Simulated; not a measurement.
# SrTiO3: Ta on a Ti site

Aim: put Ta on a Ti site into a supercell of SrTiO3 (Pm-3m host), relax it, and see where its spin, its levels and any extra charge sit.

Method: DFT PBE, scalar-relativistic, plane waves, PAW.

### Step 1. The starting structure

It takes space group Pm-3m (No. 221, cubic). Conventional cell: a = 3.905 Å, b = 3.905 Å, c = 3.905 Å, α = 90.00°, β = 90.00°, γ = 90.00°. Sr (site symmetry m-3m) has 12 O at 2.76 Å in its first shell of neighbours. Ti (site symmetry m-3m) has 6 O at 1.95 Å in its first shell of neighbours. Around O (site symmetry 4/mmm) lie 2 Ti at 1.95 Å and 4 Sr at 2.76 Å.

Coordinates:

```
Sr Ti O
1.0
     7.81056    0.00000    0.00000
     0.00000    7.81056    0.00000
     0.00000    0.00000    7.81056
Sr Ti O
8 8 24
Direct
  0.25000 0.25000 0.25000
  0.25000 0.25000 0.75000
  0.25000 0.75000 0.25000
  0.25000 0.75000 0.75000
  0.75000 0.25000 0.25000
  0.75000 0.25000 0.75000
  0.75000 0.75000 0.25000
  0.75000 0.75000 0.75000
  0.00000 0.00000 0.00000
  0.00000 0.00000 0.50000
  0.00000 0.50000 0.00000
  0.00000 0.50000 0.50000
  0.50000 0.00000 0.00000
  0.50000 0.00000 0.50000
  0.50000 0.50000 0.00000
  0.50000 0.50000 0.50000
  0.25000 0.00000 0.00000
  0.25000 0.00000 0.50000
  0.25000 0.50000 0.00000
  0.25000 0.50000 0.50000
  0.75000 0.00000 0.00000
  0.75000 0.00000 0.50000
  0.75000 0.50000 0.00000
  0.75000 0.50000 0.50000
  0.00000 0.25000 0.00000
  0.00000 0.25000 0.50000
  0.00000 0.75000 0.00000
  0.00000 0.75000 0.50000
  0.50000 0.25000 0.00000
  0.50000 0.25000 0.50000
  0.50000 0.75000 0.00000
  0.50000 0.75000 0.50000
  0.00000 0.00000 0.25000
  0.00000 0.00000 0.75000
  0.00000 0.50000 0.25000
  0.00000 0.50000 0.75000
  0.50000 0.00000 0.25000
  0.50000 0.00000 0.75000
  0.50000 0.50000 0.25000
  0.50000 0.50000 0.75000
```

The runs take a perfect supercell of 40 atoms; the defect goes to fractional position (0.000, 0.000, 0.000).

### Step 2. The perfect supercell

Input file input.yaml:

```yaml
crystal:
  lattice:
    - [7.81056, 0.0, 0.0]
    - [0.0, 7.81056, 0.0]
    - [0.0, 0.0, 7.81056]
  atoms:
    - { symbol: Sr, position: [0.25, 0.25, 0.25] }
    - { symbol: Sr, position: [0.25, 0.25, 0.75] }
    - { symbol: Sr, position: [0.25, 0.75, 0.25] }
    - { symbol: Sr, position: [0.25, 0.75, 0.75] }
    - { symbol: Sr, position: [0.75, 0.25, 0.25] }
    - { symbol: Sr, position: [0.75, 0.25, 0.75] }
    - { symbol: Sr, position: [0.75, 0.75, 0.25] }
    - { symbol: Sr, position: [0.75, 0.75, 0.75] }
    - { symbol: Ti, position: [0.0, 0.0, 0.0] }
    - { symbol: Ti, position: [0.0, 0.0, 0.5] }
    - { symbol: Ti, position: [0.0, 0.5, 0.0] }
    - { symbol: Ti, position: [0.0, 0.5, 0.5] }
    - { symbol: Ti, position: [0.5, 0.0, 0.0] }
    - { symbol: Ti, position: [0.5, 0.0, 0.5] }
    - { symbol: Ti, position: [0.5, 0.5, 0.0] }
    - { symbol: Ti, position: [0.5, 0.5, 0.5] }
    - { symbol: O, position: [0.25, 0.0, 0.0] }
    - { symbol: O, position: [0.25, 0.0, 0.5] }
    - { symbol: O, position: [0.25, 0.5, 0.0] }
    - { symbol: O, position: [0.25, 0.5, 0.5] }
    - { symbol: O, position: [0.75, 0.0, 0.0] }
    - { symbol: O, position: [0.75, 0.0, 0.5] }
    - { symbol: O, position: [0.75, 0.5, 0.0] }
    - { symbol: O, position: [0.75, 0.5, 0.5] }
    - { symbol: O, position: [0.0, 0.25, 0.0] }
    - { symbol: O, position: [0.0, 0.25, 0.5] }
    - { symbol: O, position: [0.0, 0.75, 0.0] }
    - { symbol: O, position: [0.0, 0.75, 0.5] }
    - { symbol: O, position: [0.5, 0.25, 0.0] }
    - { symbol: O, position: [0.5, 0.25, 0.5] }
    - { symbol: O, position: [0.5, 0.75, 0.0] }
    - { symbol: O, position: [0.5, 0.75, 0.5] }
    - { symbol: O, position: [0.0, 0.0, 0.25] }
    - { symbol: O, position: [0.0, 0.0, 0.75] }
    - { symbol: O, position: [0.0, 0.5, 0.25] }
    - { symbol: O, position: [0.0, 0.5, 0.75] }
    - { symbol: O, position: [0.5, 0.0, 0.25] }
    - { symbol: O, position: [0.5, 0.0, 0.75] }
    - { symbol: O, position: [0.5, 0.5, 0.25] }
    - { symbol: O, position: [0.5, 0.5, 0.75] }
basis:
  ecutwfc: 420
  fft_grid_basis: typed
kpoints:
  mp_grid: { grid: [2, 2, 2] }
hamiltonian:
  xc: pbe
  pseudopotentials: { kind: paw }
scf:
  occupations: { method: gaussian, width: 0.05 }
output:
  forces: true
  stress: false
  eigenvalues: true
  bader: false
  write_density: true
  volumetric_format: npy
```

Launch:

```bash
dft run input.yaml --threads 4 --pin off --max-ram 10240MiB --backend cpu --events-out ev --progress --plain --runs-dir out
```

Output, shortened:

```text
Warning: RAYON_NUM_THREADS=4 ignored (pool sized by the plan → 4); use --threads N
[...]
Pseudopotentials: kind: paw
Pseudopotential: Sr, paw, valence charge 10, recommended cutoff 420 eV (normal), Sr.paw
Pseudopotential: Ti, paw, valence charge 12, recommended cutoff 420 eV (normal), Ti.paw
Pseudopotential: O, paw, valence charge 6, recommended cutoff 420 eV (normal), O.paw
Functional definition: PBE
[...]
Crystal: 40 atoms, lattice volume = 476.482 Å³
Basis set: ecut = 420 eV, 9315 PW (Γ), exchange–correlation on 108×108×108 points (8 copies of the dense FFT grid, shifted against one another)
Bands: 200, of which v1, the nominal top of the filled ones, is band 160 counted from 1 (159 counted from 0)
[...]
SCF iter   6: F=-62035.606097 eV  HF=-62035.606097 eV  |F-HF|=9.07e-9  |Δ(HF+E_count)|=   1.70e-7  Δρ=3.74e-6  dr2=3.63e-8  ethr=3.13e-11  ⟨swp⟩=9.8  Hψ=2982  notcnv=0
[...]
SCF converged after 6 iterations
Free energy (F): -62035.606097 eV
[...]
E sigma→0 (E₀):  -62035.606097 eV
Fermi energy:    10.929592 eV
[...]
--- Forces (eV/Å), atoms counted from 1 ---
  atom   1  Sr    -0.00000000     0.00000000     0.00000000
  atom   2  Sr    -0.00000000     0.00000000     0.00000000
  atom   3  Sr    -0.00000000     0.00000000     0.00000000
  atom   4  Sr    -0.00000000     0.00000000     0.00000000
  atom   5  Sr     0.00000000     0.00000000    -0.00000000
  atom   6  Sr    -0.00000000     0.00000000    -0.00000000
  atom   7  Sr    -0.00000000     0.00000000    -0.00000000
  atom   8  Sr    -0.00000000     0.00000000    -0.00000000
[...]
--- Band table (eV) ---
[...]
```

Run time: 10 s. Hardware: 4 threads of Arm Neoverse N1, shared host; peak memory 1.9 GiB.

### Step 3. Relaxing the defect cell

Atoms within 3.2 Å of the site are nudged at random by about 0.03 Å, and the nearest get small starting moments, so that symmetry and spin can break.

input.yaml: that of step 2 with these lines changed.

```diff
@@ -14,3 +14,3 @@
     - { symbol: Sr, position: [0.75, 0.75, 0.75] }
-    - { symbol: Ti, position: [0.0, 0.0, 0.0] }
+    - { symbol: Ta, position: [-0.0010708207, -0.0015694472, 0.0011455795], spin: 0.5 }
     - { symbol: Ti, position: [0.0, 0.0, 0.5] }
@@ -22,3 +22,3 @@
     - { symbol: Ti, position: [0.5, 0.5, 0.5] }
-    - { symbol: O, position: [0.25, 0.0, 0.0] }
+    - { symbol: O, position: [0.2476528247, 0.0002148924, 0.0018838979], spin: 0.5 }
     - { symbol: O, position: [0.25, 0.0, 0.5] }
@@ -26,3 +26,3 @@
     - { symbol: O, position: [0.25, 0.5, 0.5] }
-    - { symbol: O, position: [0.75, 0.0, 0.0] }
+    - { symbol: O, position: [0.7417021313, -0.0006991497, -0.0014580365], spin: 0.5 }
     - { symbol: O, position: [0.75, 0.0, 0.5] }
@@ -30,5 +30,5 @@
     - { symbol: O, position: [0.75, 0.5, 0.5] }
-    - { symbol: O, position: [0.0, 0.25, 0.0] }
+    - { symbol: O, position: [-0.0017752186, 0.2493492571, -0.0111606767], spin: 0.5 }
     - { symbol: O, position: [0.0, 0.25, 0.5] }
-    - { symbol: O, position: [0.0, 0.75, 0.0] }
+    - { symbol: O, position: [-0.0028425194, 0.7552858772, -0.0009984029], spin: 0.5 }
     - { symbol: O, position: [0.0, 0.75, 0.5] }
@@ -38,4 +38,4 @@
     - { symbol: O, position: [0.5, 0.75, 0.5] }
-    - { symbol: O, position: [0.0, 0.0, 0.25] }
-    - { symbol: O, position: [0.0, 0.0, 0.75] }
+    - { symbol: O, position: [-0.0032059665, -0.0040859187, 0.2458113187], spin: 0.5 }
+    - { symbol: O, position: [0.0032439736, 0.0003928958, 0.7469450563], spin: 0.5 }
     - { symbol: O, position: [0.0, 0.5, 0.25] }
@@ -46,2 +46,4 @@
     - { symbol: O, position: [0.5, 0.5, 0.75] }
+magnetization:
+  spin_polarized: true
 basis:
@@ -59,5 +61,10 @@
   stress: false
-  eigenvalues: true
+  eigenvalues: false
   bader: false
-  write_density: true
+  write_density: false
   volumetric_format: npy
+  populations: true
+relax:
+  adjacent_minimum: "off"
+  max_steps: 30
+  f_tol: 0.05
```

Launch:

```bash
dft run input.yaml --threads 4 --pin off --max-ram 10240MiB --backend cpu --events-out ev --progress --plain --runs-dir out
```

Output:

```text
settings of this run that can trade accuracy for cost: output.eigenvalues: false. Do not mix this run's numbers with those of runs without the same settings; the input reference describes each key
Warning: RAYON_NUM_THREADS=4 ignored (pool sized by the plan → 4); use --threads N
Engine: dft, aarch64-unknown-linux-gnu
[... 2 set-up lines as earlier in the session ...]
Pseudopotential: Ta, paw, valence charge 13, recommended cutoff 420 eV (normal), Ta.paw
[... 3 set-up lines as earlier in the session ...]
  parameter kappa = 0.804
  parameter beta = 0.06672455060314922
  exchange = pbe_x(kappa = kappa, mu = beta*pi^2/3)
  correlation = pbe_c(beta = beta)
Crystal: 40 atoms, lattice volume = 476.482 Å³
Basis set: ecut = 420 eV, 9315 PW (Γ), exchange–correlation on 108×108×108 points (8 copies of the dense FFT grid, shifted against one another)
Bands: 203, of which v1, the nominal top of the filled ones, is band 161 counted from 1 (160 counted from 0)
Symmetry: 1 space group operations
Space group: P1 (ITA 1), of the structure as read, at distance tolerance 7.8e-5 Å
Magnetic group: BNS 1.1 (UNI 1), of the structure as read, at distance tolerance 7.8e-5 Å
k-points: 8
Non-local potential: Sr, projectors of the file, l = 0: 3, l = 1: 2, l = 2: 2
Non-local potential: Ta, projectors of the file, l = 0: 3, l = 1: 2, l = 2: 2, l = 3: 1
Non-local potential: Ti, projectors of the file, l = 0: 3, l = 1: 2, l = 2: 3, l = 3: 1
Non-local potential: O, projectors of the file, l = 0: 2, l = 1: 2, l = 2: 1
PAW form: soft (Blöchl's): semilocal exchange-correlation on the pseudo side does not see the compensation charge
PAW one-centre angular grid: Sr, 110 points (default); XC on 64 Gauss nodes
PAW one-centre angular grid: Ta, 590 points (default); XC on 64 Gauss nodes
PAW one-centre angular grid: Ti, 590 points (default); XC on 64 Gauss nodes
PAW one-centre angular grid: O, 110 points (default); XC on 64 Gauss nodes
Initial density: superposition of atomic densities (chi_scale 0.1, normalization cell, long waves kept (reshape's long-wave potential 0.05 eV rms))
Starting moments: Σ|m| = 3.5 μB on 7 of 40 sites
Initial wavefunctions: pseudopotential atomic-orbital guess
Functional: x = pbe(κ = 0.804, μ = 0.2195149727645171), c = pbe(β = 0.06672455060314922)
SCF iter   1: F=—  HF=-69457.007797 eV  |F-HF|=—  |Δ(HF+E_count)|=         —  Δρ=3.53e-2 (↑3.53e-2 ↓2.54e-2)  dr2=1.46e1  dr2_m=8.80e-1  M=0.264 μB ∫|m|=0.834 μB  β_m=0.30  ethr=3.10e-3  ⟨swp⟩=7.8  Hψ=15761  notcnv=0  defer=89
Mixer restart at iter 1: flushing history
preconditioner: auto → Kerker (q_TF=auto, 2.554 Å⁻¹)  [metal: Δε(μ)=0.043 eV  Ē_g=12.942 eV  σ=0.050 eV  W_gap=0.42  n_scr=146 (ndim 8)  ℏωp=26.4 eV  f_vac=0.000  D(μ)=9.28/eV (n_scr^D=56)]
spin=Collinear: Kerker preconditioning applied to the charge; magnetization (m = ρ↑ − ρ↓) channel mixes plain (no charge-response kernel on spin).
SCF iter   2: F=—  HF=-69458.183231 eV  |F-HF|=—  |Δ(HF+E_count)|=    1.18e0  Δρ=2.30e-2 (↑2.30e-2 ↓2.04e-2)  dr2=7.34e0  dr2_m=5.39e-1  M=0.082 μB ∫|m|=0.608 μB  β_m=0.58  ethr=3.10e-3  ⟨swp⟩=2.0  Hψ=3959  notcnv=0  defer=458
preconditioner: auto → Resta (q_TF=auto, 2.554 Å⁻¹)  ε∞=5.2  [insulator: Δε(μ)=0.062 eV  Ē_g=12.917 eV  σ=0.050 eV  W_gap=0.56  n_scr=146 (ndim 8)  ℏωp=26.4 eV  f_vac=0.000  D(μ)=11.08/eV (n_scr^D=80)  ε∞_Penn≈5.2]
spin=Collinear: Resta preconditioning applied to the charge; magnetization (m = ρ↑ − ρ↓) channel mixes plain (no charge-response kernel on spin).
SCF iter   3: F=—  HF=-69466.858734 eV  |F-HF|=—  |Δ(HF+E_count)|=    8.68e0  Δρ=1.07e-2 (↑1.07e-2 ↓1.02e-2)  dr2=2.59e0  dr2_m=4.52e-2  M=0.022 μB ∫|m|=0.182 μB  β_m=0.57  ethr=2.29e-3  ⟨swp⟩=3.1  Hψ=5990  notcnv=0  defer=478
[... 109 lines left out ...]
    - { symbol: Ta, position: [-0.0004469467056268074, 9.604554612830639e-7, -0.000491950099766095] }
    - { symbol: Ti, position: [-0.00042178181277883987, -3.679932684343503e-5, 0.49950393760386064] }
    - { symbol: Ti, position: [-0.00040830908197752246, 0.500014917184836, -0.0005001095984450392] }
    - { symbol: Ti, position: [-0.0004214430790018314, 0.499953429660012, 0.4995022642039505] }
    - { symbol: Ti, position: [0.49953128561647137, -1.7473169849421776e-5, -0.0004311712307084341] }
    - { symbol: Ti, position: [0.4995729085908158, -3.339270616906739e-5, 0.4995531283032133] }
    - { symbol: Ti, position: [0.49959335652248815, 0.49998454833106265, -0.00044207171092739604] }
    - { symbol: Ti, position: [0.4995898607915421, 0.49998741597496216, 0.4995477769669031] }
    - { symbol: O, position: [0.2498826994282211, -0.0008500195207467878, 0.034425822280744235] }
    - { symbol: O, position: [0.24893659555786943, 0.0008088161735305444, 0.4683621442059544] }
    - { symbol: O, position: [0.2491356460268425, 0.5018179075148449, -0.009489958806780463] }
    - { symbol: O, position: [0.24979774378849617, 0.4998085405076703, 0.5082266825015065] }
    - { symbol: O, position: [0.7493094613774368, 0.0008113226503436237, -0.03531841457934241] }
    - { symbol: O, position: [0.7502806207754673, -0.0008579734131606035, 0.5307381816501091] }
    - { symbol: O, position: [0.750056854126204, 0.4981481134240805, 0.008696234070955874] }
    - { symbol: O, position: [0.7494002154557611, 0.5000984660574349, 0.4909514529604975] }
    - { symbol: O, position: [0.00201524215063134, 0.25052508137038354, -0.02145799102131242] }
    - { symbol: O, position: [-0.0001382494746583783, 0.24910313173661147, 0.5184278545734631] }
    - { symbol: O, position: [-0.0028431240145815576, 0.7493981631893344, 0.0205727426462373] }
    - { symbol: O, position: [-0.000623335319344228, 0.7508271165160527, 0.48074166245981453] }
    - { symbol: O, position: [0.4984136638126891, 0.24918772582187362, 0.004721337510529219] }
    - { symbol: O, position: [0.5001031273599181, 0.24986885376169388, 0.4947988358801875] }
    - { symbol: O, position: [0.5008086086999876, 0.7507726274609909, -0.0055633485179470655] }
    - { symbol: O, position: [0.4991052216570053, 0.7500625692765726, 0.5043605819991864] }
    - { symbol: O, position: [-0.03418396121453498, 0.019297521494814136, 0.24967671619273477] }
    - { symbol: O, position: [0.033421087406006175, -0.019454662849938315, 0.7494555812101475] }
    - { symbol: O, position: [0.008574764991758558, 0.48112249299141846, 0.2492682016191338] }
    - { symbol: O, position: [-0.009360999077329695, 0.5188205536304439, 0.749917193963088] }
    - { symbol: O, position: [0.5308887689099924, -0.004710562596294927, 0.24902664262715857] }
    - { symbol: O, position: [0.46832334856769314, 0.004675455641053233, 0.7500853844255755] }
    - { symbol: O, position: [0.49102607995740744, 0.5045005258298847, 0.24993140863073132] }
    - { symbol: O, position: [0.5081482203845061, 0.4954326317261209, 0.7492041067044631] }
--- Löwdin populations: 40 sites ---
  site symbol       q [e]    m [muB]
     0     Sr      8.2657    -0.0001
     1     Sr      8.2659    -0.0001
     2     Sr      8.2662    -0.0001
     3     Sr      8.2657    -0.0001
     4     Sr      8.2657    -0.0001
     5     Sr      8.2662    -0.0001
     6     Sr      8.2659    -0.0001
     7     Sr      8.2657    -0.0001
     8     Ta     11.5350    -0.0693
     9     Ti     10.8044    -0.1133
    10     Ti     10.8278    -0.1595
    11     Ti     10.8377    -0.1441
    12     Ti     10.8119    -0.1261
    13     Ti     10.8220    -0.1104
    14     Ti     10.8457    -0.1568
    15     Ti     10.8580    -0.1438
    16      O      6.8483     0.0047
    17      O      6.8815     0.0067
    18      O      6.8790     0.0100
    19      O      6.8912     0.0083
    20      O      6.8483     0.0047
    21      O      6.8816     0.0067
    22      O      6.8791     0.0100
    23      O      6.8911     0.0083
    24      O      6.8399     0.0058
    25      O      6.8760     0.0084
    26      O      6.8400     0.0058
    27      O      6.8760     0.0084
    28      O      6.8743     0.0092
    29      O      6.8866     0.0076
    30      O      6.8743     0.0092
    31      O      6.8864     0.0076
    32      O      6.8503     0.0044
    33      O      6.8504     0.0044
    34      O      6.8827     0.0094
    35      O      6.8826     0.0094
    36      O      6.8836     0.0070
    37      O      6.8836     0.0070
    38      O      6.8932     0.0086
    39      O      6.8933     0.0086
  spilling = 0.007967 (of n_electrons = 321.000000)
settings of this run that can trade accuracy for cost: output.eigenvalues: false. Do not mix this run's numbers with those of runs without the same settings; the input reference describes each key
```

Run time: 15 min. Hardware: 4 threads of Arm Neoverse N1, shared host; peak memory 2.8 GiB.

| step | energy from step 1 (eV) | largest force component (eV/Å) |
| --- | --- | --- |
| 1 | 0.000 | 1.675 |
| 2 | 0.184 | 0.863 |
| 3 | -0.277 | 0.425 |
| 4 | -0.327 | 0.369 |
| 5 | -0.392 | 0.035 |
| 6 | -0.392 | 0.035 |

[end of part 1 of 4]
